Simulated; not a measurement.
# GaSb: substituted relatives

Aim: put other elements on the sites of GaSb (Ga → Y; Sb → As), relax each crystal within the symmetry of the start, and see how size, gap and stability follow.

Method: DFT PBE, scalar-relativistic, plane waves, PAW.

### 1 The starting structure

The structure is hexagonal, space group P6_3mc (No. 186). The conventional cell has a = 4.380 Å, b = 4.380 Å, c = 7.216 Å, α = 90.00°, β = 90.00°, γ = 120.00°. Ga (site symmetry 3m) has 4 Sb at 2.69 to 2.70 Å as nearest neighbours. Around Sb (site symmetry 3m) lie 4 Ga at 2.69 to 2.70 Å.

Structure file:

```
CELL_PARAMETERS angstrom
4.37980 0.00000 0.00000
-2.18990 3.79302 0.00000
0.00000 0.00000 7.21620
ATOMIC_POSITIONS crystal
Ga 0.66667 0.33333 0.50035
Ga 0.33333 0.66667 0.00035
Sb 0.66667 0.33333 0.87455
Sb 0.33333 0.66667 0.37455
```

It goes back to an entry of the Materials Project, which need not be the stable form.

This cell was relaxed beforehand with the same method: volume 29.97 Å³/atom, gap on the mesh none (metal).

### 2 The substitution Ga → Y

The start of YSb: fractional positions of relaxed GaSb, cell scaled by 1.171, a guess from tabulated radii.

### 3 A first look at the start (YSb)

The input, input.yaml:

```yaml
crystal:
  lattice:
    - [5.1304746603, 0.0, 0.0]
    - [-2.5652373301, 4.4431213893, 0.0]
    - [0.0, 0.0, 8.4530191817]
  atoms:
    - { symbol: "Y", position: [0.6666666667, 0.3333333333, 0.5003538059] }
    - { symbol: "Y", position: [0.3333333333, 0.6666666667, 0.0003538059] }
    - { symbol: Sb, position: [0.6666666667, 0.3333333333, 0.8745461941] }
    - { symbol: Sb, position: [0.3333333333, 0.6666666667, 0.3745461941] }
basis:
  ecutwfc: 420
kpoints:
  mp_grid: { grid: [6, 6, 2] }
hamiltonian:
  xc: pbe
scf:
  occupations: { method: gaussian, width: 0.1 }
output:
  forces: true
  stress: true
  eigenvalues: true
```

On the command line:

```bash
> dft run input.yaml --threads 1 --pin off --max-ram 2560MiB --backend cpu --events-out ev --progress --plain --runs-dir out
```

Output (excerpt; [...] marks lines left out):

```text
Warning: RAYON_NUM_THREADS=1 ignored (pool sized by the plan → 1); use --threads N
[...]
Pseudopotentials: kind: paw
Pseudopotential: Y, paw, valence charge 11, recommended cutoff 420 eV (normal), Y.paw
Pseudopotential: Sb, paw, valence charge 15, recommended cutoff 420 eV (normal), Sb.paw
Functional definition: PBE
[...]
Crystal: 4 atoms, lattice volume = 192.689 Å³
Basis set: ecut = 420 eV, 3791 PW (Γ), exchange–correlation on 72×72×120 points (8 copies of the dense FFT grid, shifted against one another)
Bands: 32, of which v1, the nominal top of the filled ones, is band 26 counted from 1 (25 counted from 0)
Symmetry: 12 space group operations
Space group: P63mc (ITA 186), of the structure as read, at distance tolerance 5.8e-5 Å
[...]
SCF iter   7: F=-20668.614013 eV  HF=-20668.614013 eV  |F-HF|=4.13e-8  |Δ(HF+E_count)|=   4.95e-7  Δρ=2.07e-6  dr2=1.59e-8  ethr=1.92e-10  ⟨swp⟩=9.3  Hψ=1773  notcnv=0
[...]
SCF converged after 7 iterations
Free energy (F): -20668.614013 eV
[...]
E sigma→0 (E₀):  -20668.614013 eV
Fermi energy:    4.811881 eV
[...]
--- Forces (eV/Å), atoms counted from 1 ---
  atom   1  Y     -0.00000000     0.00000000    -0.07014170
  atom   2  Y      0.00000000    -0.00000000    -0.07014170
  atom   3  Sb     0.00000000    -0.00000000     0.07014545
  atom   4  Sb     0.00000000     0.00000000     0.07014545
[...]
--- Stress (GPa, compression-positive) ---
       -3.756862      -0.000000      -0.000000
       -0.000000      -3.756862      -0.000000
       -0.000000      -0.000000      -4.655941
  P = ⅓ Tr σ = -4.0566 GPa (-40.566 kbar)
--- Band table (eV; the first three rows and the last of 14) ---
[...]
```

Run time: 1.8 s. Hardware: 1 thread of AMD EPYC 9R45 (Zen 5), shared host; peak memory 0.46 GiB.

The probe gives pressure -4.1 GPa, largest force 0.07 eV/Å, gap on this mesh 1.69 eV. The gap decides the next run's mesh: 6×6×4 points and a smearing of 0.02 eV.

### 4 The relaxation (YSb)

Changes to input.yaml since step 3:

```diff
@@ -13,3 +13,3 @@
 kpoints:
-  mp_grid: { grid: [6, 6, 2] }
+  mp_grid: { grid: [6, 6, 4] }
 hamiltonian:
@@ -17,3 +17,3 @@
 scf:
-  occupations: { method: gaussian, width: 0.1 }
+  occupations: { method: gaussian, width: 0.02 }
 output:
@@ -22 +22,6 @@
   eigenvalues: true
+relax:
+  adjacent_minimum: "off"
+  f_tol: 0.01
+  max_steps: 60
+  cell: { stress_tol: 0.1 }
```

On the command line:

```bash
> dft run input.yaml --threads 1 --pin off --max-ram 2560MiB --backend cpu --events-out ev --progress --plain --runs-dir out
```

Output:

```text
Warning: RAYON_NUM_THREADS=1 ignored (pool sized by the plan → 1); use --threads N
Engine: dft, x86_64-unknown-linux-gnu
[... 4 set-up lines as earlier in the session ...]
  parameter kappa = 0.804
  parameter beta = 0.06672455060314922
  exchange = pbe_x(kappa = kappa, mu = beta*pi^2/3)
  correlation = pbe_c(beta = beta)
Crystal: 4 atoms, lattice volume = 192.689 Å³
Basis set: ecut = 420 eV, 3791 PW (Γ), exchange–correlation on 72×72×120 points (8 copies of the dense FFT grid, shifted against one another)
Bands: 32, of which v1, the nominal top of the filled ones, is band 26 counted from 1 (25 counted from 0)
[... 2 set-up lines as earlier in the session ...]
k-points: 21 of 144 (time reversal used)
Non-local potential: Y, projectors of the file, l = 0: 3, l = 1: 2, l = 2: 2, l = 3: 1
Non-local potential: Sb, projectors of the file, l = 0: 2, l = 1: 2, l = 2: 2, l = 3: 2
PAW form: soft (Blöchl's): semilocal exchange-correlation on the pseudo side does not see the compensation charge
PAW one-centre angular grid: Y, 590 points (default); XC on 64 Gauss nodes
PAW one-centre angular grid: Sb, 590 points (default); XC on 64 Gauss nodes
Initial density: superposition of atomic densities (neutral atoms: chi_scale 0, normalization atom), corrected by the library's trained network
Initial wavefunctions: pseudopotential atomic-orbital guess
Functional: x = pbe(κ = 0.804, μ = 0.2195149727645171), c = pbe(β = 0.06672455060314922)
SCF iter   1: F=—  HF=-20668.612830 eV  |F-HF|=—  |Δ(HF+E_count)|=         —  Δρ=2.08e-3  dr2=1.87e-2  ethr=1.77e-3  ⟨swp⟩=7.4  Hψ=2727  notcnv=0
preconditioner: auto → Resta (q_TF=auto, 2.193 Å⁻¹)  ε∞=5.8  [insulator: Δε(μ)=1.729 eV  Ē_g=4.878 eV  σ=0.020 eV  W_gap=1.00  n_scr=34 (ndim 8)  ℏωp=10.7 eV  f_vac=0.097  D(μ)=0.00/eV (n_scr^D=0)  ε∞_Penn≈5.8]
SCF iter   2: F=—  HF=-20668.611483 eV  |F-HF|=—  |Δ(HF+E_count)|=   1.35e-3  Δρ=9.19e-4  dr2=2.62e-3  ethr=3.60e-5  ⟨swp⟩=2.9  Hψ=1158  notcnv=0  defer=31
SCF iter   3: F=—  HF=-20668.611718 eV  |F-HF|=—  |Δ(HF+E_count)|=   2.35e-4  Δρ=3.24e-4  dr2=3.27e-4  ethr=5.03e-6  ⟨swp⟩=2.0  Hψ=856  notcnv=0  defer=31
SCF iter   4: F=—  HF=-20668.611867 eV  |F-HF|=—  |Δ(HF+E_count)|=   1.49e-4  Δρ=7.94e-5  dr2=2.84e-5  ethr=6.29e-7  ⟨swp⟩=2.0  Hψ=807  notcnv=0  defer=31
SCF iter   5: F=—  HF=-20668.611806 eV  |F-HF|=—  |Δ(HF+E_count)|=   6.16e-5  Δρ=2.84e-5  dr2=2.49e-6  ethr=5.46e-8  ⟨swp⟩=2.0  Hψ=810  notcnv=0  defer=31
SCF iter   6: F=—  HF=-20668.611812 eV  |F-HF|=—  |Δ(HF+E_count)|=   5.98e-6  Δρ=7.33e-6  dr2=1.65e-7  ethr=4.78e-9  ⟨swp⟩=2.0  Hψ=809  notcnv=0  defer=31
SCF iter   7: F=-20668.611812 eV  HF=-20668.611812 eV  |F-HF|=3.78e-8  |Δ(HF+E_count)|=   4.92e-7  Δρ=1.99e-6  dr2=1.49e-8  ethr=1.92e-10  ⟨swp⟩=10.3  Hψ=2694  notcnv=0
SCF 1 converged in 7 iterations: F = -20668.611812 eV  dr2 = 1.49e-8
relax step   1: F+E_penalty+E_count = -20668.61181231 eV  Δ(F+E_penalty+E_count) = +0.000e0 eV  max|allowed force component| = 7.286e-2 eV/Å  Δτ_max = 0.0000 Å  P = -4.050 GPa  Ω = 192.689 Å³  (7 SCF iters, dr2 threshold 1.00e-7 eV, accepted)
Crystal: 4 atoms, lattice volume = 170.738 Å³
Basis set: ecut = 420 eV, 3357 PW (Γ), exchange–correlation on 72×72×120 points (8 copies of the dense FFT grid, shifted against one another)
Initial density: handed on by an earlier stage of this run
Initial wavefunctions: those handed on with the density
iter 1 solved again at ethr=8.42e-5 eV; its pass at ethr=3.10e-3 eV (dr2=4.38e-2 eV) is discarded
SCF iter   1: F=—  HF=-20668.995124 eV  |F-HF|=—  |Δ(HF+E_count)|=         —  Δρ=3.62e-3  dr2=4.51e-2  ethr=8.42e-5  ⟨swp⟩=2.2  Hψ=3814  notcnv=0
preconditioner: auto → Resta (q_TF=auto, 2.238 Å⁻¹)  ε∞=6.1  [insulator: Δε(μ)=1.621 eV  Ē_g=5.051 eV  σ=0.020 eV  W_gap=1.00  n_scr=34 (ndim 8)  ℏωp=11.4 eV  f_vac=0.050  D(μ)=0.00/eV (n_scr^D=0)  ε∞_Penn≈6.1]
SCF iter   2: F=—  HF=-20668.986581 eV  |F-HF|=—  |Δ(HF+E_count)|=   8.54e-3  Δρ=1.91e-3  dr2=1.16e-2  ethr=8.42e-5  ⟨swp⟩=2.7  Hψ=949  notcnv=0
SCF iter   3: F=—  HF=-20668.985697 eV  |F-HF|=—  |Δ(HF+E_count)|=   8.83e-4  Δρ=6.21e-4  dr2=1.69e-3  ethr=2.22e-5  ⟨swp⟩=2.1  Hψ=928  notcnv=0
SCF iter   4: F=—  HF=-20668.986120 eV  |F-HF|=—  |Δ(HF+E_count)|=   4.23e-4  Δρ=2.39e-4  dr2=1.63e-4  ethr=3.25e-6  ⟨swp⟩=2.6  Hψ=982  notcnv=0
SCF iter   5: F=—  HF=-20668.986166 eV  |F-HF|=—  |Δ(HF+E_count)|=   4.61e-5  Δρ=8.10e-5  dr2=1.66e-5  ethr=3.13e-7  ⟨swp⟩=2.0  Hψ=1176  notcnv=0
SCF iter   6: F=—  HF=-20668.986212 eV  |F-HF|=—  |Δ(HF+E_count)|=   4.59e-5  Δρ=2.38e-5  dr2=1.96e-6  ethr=3.20e-8  ⟨swp⟩=2.0  Hψ=834  notcnv=0
SCF iter   7: F=-20668.986219 eV  HF=-20668.986218 eV  |F-HF|=3.10e-7  |Δ(HF+E_count)|=   6.00e-6  Δρ=6.94e-6  dr2=1.54e-7  ethr=7.69e-10  ⟨swp⟩=7.5  Hψ=2869  notcnv=0
SCF 2 converged in 7 iterations: F = -20668.986219 eV  dr2 = 1.54e-7
relax step   2: F+E_penalty+E_count = -20668.98621871 eV  Δ(F+E_penalty+E_count) = -3.744e-1 eV  max|allowed force component| = 4.129e-2 eV/Å  Δτ_max = 0.0183 Å  P = -0.816 GPa  Ω = 170.738 Å³  energy of the carried Pulay correction = +1.462e-3 eV  (7 SCF iters, dr2 threshold 4.00e-7 eV, accepted)
Crystal: 4 atoms, lattice volume = 164.654 Å³
Basis set: ecut = 420 eV, 3199 PW (Γ), exchange–correlation on 72×72×120 points (8 copies of the dense FFT grid, shifted against one another)
iter 1 solved again at ethr=2.64e-5 eV; its pass at ethr=3.10e-3 eV (dr2=1.37e-2 eV) is discarded
SCF iter   1: F=—  HF=-20669.055153 eV  |F-HF|=—  |Δ(HF+E_count)|=         —  Δρ=3.34e-3  dr2=1.45e-2  ethr=2.64e-5  ⟨swp⟩=2.3  Hψ=3905  notcnv=0
preconditioner: auto → Resta (q_TF=auto, 2.251 Å⁻¹)  ε∞=5.9  [insulator: Δε(μ)=1.662 eV  Ē_g=5.203 eV  σ=0.020 eV  W_gap=1.00  n_scr=34 (ndim 8)  ℏωp=11.6 eV  f_vac=0.064  D(μ)=0.00/eV (n_scr^D=0)  ε∞_Penn≈5.9]
SCF iter   2: F=—  HF=-20669.053909 eV  |F-HF|=—  |Δ(HF+E_count)|=   1.24e-3  Δρ=1.81e-3  dr2=3.65e-3  ethr=2.64e-5  ⟨swp⟩=2.1  Hψ=970  notcnv=0
SCF iter   3: F=—  HF=-20669.054585 eV  |F-HF|=—  |Δ(HF+E_count)|=   6.76e-4  Δρ=3.78e-4  dr2=3.52e-4  ethr=7.03e-6  ⟨swp⟩=2.0  Hψ=920  notcnv=0
SCF iter   4: F=—  HF=-20669.054704 eV  |F-HF|=—  |Δ(HF+E_count)|=   1.19e-4  Δρ=1.20e-4  dr2=4.72e-5  ethr=6.77e-7  ⟨swp⟩=2.8  Hψ=1151  notcnv=0
SCF iter   5: F=—  HF=-20669.054716 eV  |F-HF|=—  |Δ(HF+E_count)|=   1.27e-5  Δρ=3.01e-5  dr2=2.48e-6  ethr=9.07e-8  ⟨swp⟩=2.0  Hψ=1176  notcnv=0
SCF iter   6: F=-20669.054720 eV  HF=-20669.054719 eV  |F-HF|=4.86e-7  |Δ(HF+E_count)|=   2.67e-6  Δρ=1.11e-5  dr2=3.29e-7  ethr=7.69e-10  ⟨swp⟩=7.0  Hψ=3125  notcnv=0
SCF 3 converged in 6 iterations: F = -20669.054720 eV  dr2 = 3.29e-7
relax step   3: F+E_penalty+E_count = -20669.05471951 eV  Δ(F+E_penalty+E_count) = -6.850e-2 eV  max|allowed force component| = 1.264e-1 eV/Å  Δτ_max = 0.0459 Å  P = +0.272 GPa  Ω = 164.654 Å³  energy of the carried Pulay correction = +1.899e-3 eV  (6 SCF iters, dr2 threshold 4.00e-7 eV, accepted)
[... 12 lines left out ...]
relax step   4: F+E_penalty+E_count = -20669.20913701 eV  Δ(F+E_penalty+E_count) = -1.544e-1 eV  max|allowed force component| = 2.387e-1 eV/Å  Δτ_max = 0.0959 Å  P = -0.111 GPa  Ω = 162.253 Å³  energy of the carried Pulay correction = +2.075e-3 eV  (7 SCF iters, dr2 threshold 4.00e-7 eV, accepted)
[... 12 lines left out ...]
relax step   5: F+E_penalty+E_count = -20669.47582991 eV  Δ(F+E_penalty+E_count) = -2.667e-1 eV  max|allowed force component| = 4.151e-1 eV/Å  Δτ_max = 0.1058 Å  P = -0.748 GPa  Ω = 158.796 Å³  energy of the carried Pulay correction = +2.334e-3 eV  (7 SCF iters, dr2 threshold 4.00e-7 eV, accepted)
[... 12 lines left out ...]
relax step   6: F+E_penalty+E_count = -20669.84597431 eV  Δ(F+E_penalty+E_count) = -3.701e-1 eV  max|allowed force component| = 5.146e-1 eV/Å  Δτ_max = 0.1175 Å  P = -0.887 GPa  Ω = 153.468 Å³  energy of the carried Pulay correction = +2.742e-3 eV  (7 SCF iters, dr2 threshold 4.00e-7 eV, accepted)
[... 12 lines left out ...]
relax step   7: F+E_penalty+E_count = -20670.05892504 eV  Δ(F+E_penalty+E_count) = -2.130e-1 eV  max|allowed force component| = 6.629e-2 eV/Å  Δτ_max = 0.1580 Å  P = +0.620 GPa  Ω = 147.039 Å³  energy of the carried Pulay correction = +3.253e-3 eV  (7 SCF iters, dr2 threshold 4.00e-7 eV, accepted)
[... 11 lines left out ...]
relax step   8: F+E_penalty+E_count = -20670.07467404 eV  Δ(F+E_penalty+E_count) = -1.575e-2 eV  max|allowed force component| = 5.586e-4 eV/Å  Δτ_max = 0.0096 Å  P = -0.121 GPa  Ω = 148.688 Å³  energy of the carried Pulay correction = +3.120e-3 eV  (6 SCF iters, dr2 threshold 4.00e-7 eV, accepted)
[... 10 lines left out ...]
relax step   9: F+E_penalty+E_count = -20670.07596445 eV  Δ(F+E_penalty+E_count) = -1.290e-3 eV  max|allowed force component| = 1.843e-4 eV/Å  Δτ_max = 0.0001 Å  P = -0.005 GPa  Ω = 148.421 Å³  energy of the carried Pulay correction = +3.141e-3 eV  (4 SCF iters, dr2 threshold 4.00e-7 eV, accepted)
Basis set: ecut = 420 eV, 2943 PW (Γ), exchange–correlation on 72×72×90 points (8 copies of the dense FFT grid, shifted against one another)
Initial wavefunctions: pseudopotential atomic-orbital guess (no wavefunctions were taken with the density)
iter 1 solved again at ethr=6.15e-7 eV; its pass at ethr=3.10e-3 eV (dr2=3.20e-4 eV) is discarded
SCF iter   1: F=—  HF=-20670.074633 eV  |F-HF|=—  |Δ(HF+E_count)|=         —  Δρ=9.39e-5  dr2=1.73e-6  ethr=6.15e-7  ⟨swp⟩=3.0  Hψ=4395  notcnv=0
preconditioner: auto → Resta (q_TF=auto, 2.291 Å⁻¹)  ε∞=5.7  [insulator: Δε(μ)=0.226 eV  Ē_g=5.642 eV  σ=0.020 eV  W_gap=0.50  n_scr=22 (ndim 8)  ℏωp=12.2 eV  f_vac=0.096  D(μ)=0.78/eV (n_scr^D=0)  ε∞_Penn≈5.7]
SCF iter   2: F=—  HF=-20670.074627 eV  |F-HF|=—  |Δ(HF+E_count)|=   6.29e-6  Δρ=4.94e-5  dr2=6.04e-7  ethr=3.33e-9  ⟨swp⟩=2.0  Hψ=974  notcnv=0
SCF iter   3: F=—  HF=-20670.074630 eV  |F-HF|=—  |Δ(HF+E_count)|=   2.58e-6  Δρ=3.37e-6  dr2=4.35e-8  ethr=1.16e-9  ⟨swp⟩=2.0  Hψ=1176  notcnv=0
SCF iter   4: F=—  HF=-20670.074630 eV  |F-HF|=—  |Δ(HF+E_count)|=   1.20e-8  Δρ=1.46e-6  dr2=9.76e-9  ethr=8.36e-11  ⟨swp⟩=2.0  Hψ=833  notcnv=0
SCF iter   5: F=—  HF=-20670.074630 eV  |F-HF|=—  |Δ(HF+E_count)|=   6.40e-9  Δρ=8.20e-7  dr2=1.32e-9  ethr=1.88e-11  ⟨swp⟩=2.0  Hψ=836  notcnv=0
SCF iter   6: F=—  HF=-20670.074630 eV  |F-HF|=—  |Δ(HF+E_count)|=   1.09e-9  Δρ=2.51e-7  dr2=1.68e-10  ethr=2.54e-12  ⟨swp⟩=2.0  Hψ=1169  notcnv=0
SCF iter   7: F=-20670.074630 eV  HF=-20670.074630 eV  |F-HF|=1.09e-11  |Δ(HF+E_count)|=  1.75e-10  Δρ=6.37e-8  dr2=8.86e-12  ethr=1.00e-12  ⟨swp⟩=5.0  Hψ=2076  notcnv=0
SCF 10 converged in 7 iterations: F = -20670.074630 eV  dr2 = 8.86e-12
relax step  10: F+E_penalty+E_count = -20670.07462962 eV  Δ(F+E_penalty+E_count) = +1.335e-3 eV  max|allowed force component| = 1.853e-4 eV/Å  Δτ_max = 0.0000 Å  P = -0.010 GPa  Ω = 148.421 Å³  stress off target by 3.16e-2 GPa  SCF on the basis re-selected at this cell (its energy is not comparable with the rows above)  (7 SCF iters)
basis re-selected at this cell: Δ(F+E_penalty+E_count) = +1.335e-3 eV, ΔP = -0.005 GPa vs the last step (what re-selecting the basis moved, of the pressure what is left beyond the Pulay correction that the steps carried, after the strain that the cell walked since its last selection, with what the two solves' SCF thresholds leave and, on support functions, any second-order correction that the steps lacked; it is no measure of the basis error at this ecutwfc). The dense FFT grid was sized anew with the basis: this SCF ran on 36×36×45 points, the steps before it on 36×36×60, so part of this shift can come from that change (see relax.cell in the input reference). This SCF's stress stands 3.16e-2 GPa from its target on what of the cell is left free (relax.cell.stress_tol is 1.00e-1 GPa) and its largest allowed force component is 1.85e-4 eV/Å (relax.f_tol is 1.00e-2 eV/Å): within both
SCF converged after 7 iterations
Free energy (F): -20670.074630 eV
Harris-Foulkes:  -20670.074630 eV  (|F-HF|=1.09e-11)
Internal energy: -20670.074473 eV  (E = F + TS)
E sigma→0 (E₀):  -20670.074551 eV
Entropy (-TS):   -0.000157 eV (-0.039 meV/atom)
Fermi energy:    7.356376 eV
--- Per-component energies (eV) ---
  E_band       = -682.532988
  E_kinetic    = 1024.654943
  E_local      = -5386.005586  (includes V_loc(G=0)·N_el)
  E_nonlocal   = 826.159844
  E_hartree    = 2272.875115
  E_xc         = -623.955932
  E_vxc        = -591.308881  (∫ρ·V_xc dr)
  E_paw        = -14804.823165  (= ΣΔE_a)
  E_vpaw       = -1101.783535  (= ΣTr[D̂ρ^β])
  E_aug_tail   = 0.000003  (compensation charges beyond the density's cutoff)
  E_ewald      = -3978.979696
  E_smearing   = -0.000157  (= −TS)
  E_closure    = 0.000000  (closes the sum)
  Σ components = -20670.074630   (vs F -20670.074630, Δ=0.00e0)
--- Forces (eV/Å), atoms counted from 1 ---
  atom   1  Y      0.00000000    -0.00000000     0.00018532
  atom   2  Y     -0.00000000     0.00000000     0.00018532
  atom   3  Sb     0.00000000     0.00000000    -0.00018532
  atom   4  Sb    -0.00000000     0.00000000    -0.00018532
  max |Σ_I F_I| component: 4.53e-9 eV/Å
--- Stress (GPa, compression-positive) ---
        0.000189      -0.000000      -0.000000
       -0.000000       0.000189      -0.000000
       -0.000000      -0.000000      -0.031613
  P = ⅓ Tr σ = -0.0104 GPa (-0.104 kbar)
--- Band table (eV; the first three rows and the last of 21) ---
  k-point 0: bands = ["-35.7836", "-35.7783", "-20.5430", "-20.5408", "-20.5297", "-20.5297", "-20.5293", "-20.5293", "-20.5113", "-20.5113", "-20.5063", "-20.5063", "-15.7974", "-15.7974", "-15.7697", "-15.7697", "-15.7605", "-15.6919", "-2.0290", "-1.0168", "4.9768", "5.3728", "5.3728", "5.8324", "5.8324", "8.0271", "8.2253", "8.2253", "8.7999", "9.9729", "9.9729", "10.0820"]
  k-point 1: bands = ["-35.7827", "-35.7790", "-20.5463", "-20.5448", "-20.5298", "-20.5298", "-20.5295", "-20.5295", "-20.5104", "-20.5104", "-20.5069", "-20.5069", "-15.7930", "-15.7930", "-15.7734", "-15.7734", "-15.7455", "-15.6970", "-1.8205", "-1.0686", "4.6978", "5.3515", "5.3515", "5.6364", "5.6364", "6.3295", "8.7280", "8.7280", "9.1791", "10.1309", "10.1309", "10.4831"]
  k-point 2: bands = ["-35.7808", "-35.7808", "-20.5492", "-20.5492", "-20.5299", "-20.5299", "-20.5299", "-20.5299", "-20.5086", "-20.5086", "-20.5086", "-20.5086", "-15.7829", "-15.7829", "-15.7829", "-15.7829", "-15.7164", "-15.7164", "-1.3669", "-1.3669", "4.9217", "4.9217", "5.4018", "5.4018", "5.4018", "5.4018", "9.7006", "9.7006", "9.7006", "9.7006", "9.8016", "9.8016"]
  k-point 20: bands = ["-35.7805", "-35.7805", "-20.5518", "-20.5518", "-20.5269", "-20.5269", "-20.5235", "-20.5235", "-20.5093", "-20.5093", "-20.5089", "-20.5089", "-15.8184", "-15.8184", "-15.7943", "-15.7943", "-15.6964", "-15.6964", "-1.0072", "-1.0072", "3.9683", "3.9683", "5.4177", "5.4177", "6.0873", "6.0873", "8.4900", "8.4900", "9.9386", "9.9386", "10.0141", "10.0141"]
--- Relaxed structure (9 steps of the walk, 9 accepted, 1 SCFs on fresh bases) ---
  F+E_penalty+E_count = -20670.07462962 eV   max|allowed force component| = 1.853e-4 eV/Å   (the final SCF, on the basis selected at the relaxed cell)
  cell:  # Å, volume = 148.4205 Å³
    - [5.285692865980234, -2.974084615819035e-11, -4.639051217481172e-17]
    - [-2.642846432964361, 4.57754429855593, 2.4605536907389418e-17]
    - [-7.643345211244379e-17, 2.6830531467212885e-18, 6.134221335166943]
  atoms:
    - { symbol: Y, position: [0.6666666666666667, 0.33333333333333337, 0.4374460278344051] }
    - { symbol: Y, position: [0.33333333333333337, 0.6666666666666667, -0.06255397216559486] }
    - { symbol: Sb, position: [0.6666666666666667, 0.33333333333333337, 0.9374539721655949] }
    - { symbol: Sb, position: [0.33333333333333337, 0.6666666666666667, 0.43745397216559495] }
```

It took 30 s on 1 thread of AMD EPYC 9R45 (Zen 5), shared host; peak memory 0.52 GiB.

The steps of the relaxation:

| step | E - E(step 1) (eV/cell) | largest force component (eV/Å) | pressure (GPa) | volume (Å³) |
| --- | --- | --- | --- | --- |
| 1 | 0.0000 | 0.0729 | -4.05 | 192.69 |
| 2 | -0.3744 | 0.0413 | -0.82 | 170.74 |
| 3 | -0.4429 | 0.1264 | 0.27 | 164.65 |
| 4 | -0.5973 | 0.2387 | -0.11 | 162.25 |
| 5 | -0.8640 | 0.4151 | -0.75 | 158.80 |
| 6 | -1.2342 | 0.5146 | -0.89 | 153.47 |
| 7 | -1.4471 | 0.0663 | 0.62 | 147.04 |
| 8 | -1.4629 | 0.0006 | -0.12 | 148.69 |
| 9 | -1.4642 | 0.0002 | 0.00 | 148.42 |
| 10 | -1.4628 | 0.0002 | -0.01 | 148.42 |

Step 1 is the start. Step 10 repeats the geometry before it on a plane-wave basis chosen anew for that cell, so its energy need not be comparable with the rows above.

|  | before | after | change |
| --- | --- | --- | --- |
| a (Å) | 5.130 | 5.286 | +3.0 % |
| b (Å) | 5.130 | 5.286 | +3.0 % |
| c (Å) | 8.453 | 6.134 | -27.4 % |
| volume (Å³/atom) | 48.17 | 37.11 | -23.0 % |
| shortest distance (Å) | 3.147 | 3.052 | -3.0 % |
| space group (0.01 Å) | P6_3mc | P6_3/mmc | changed |

(Continued in part 2 of 3.)
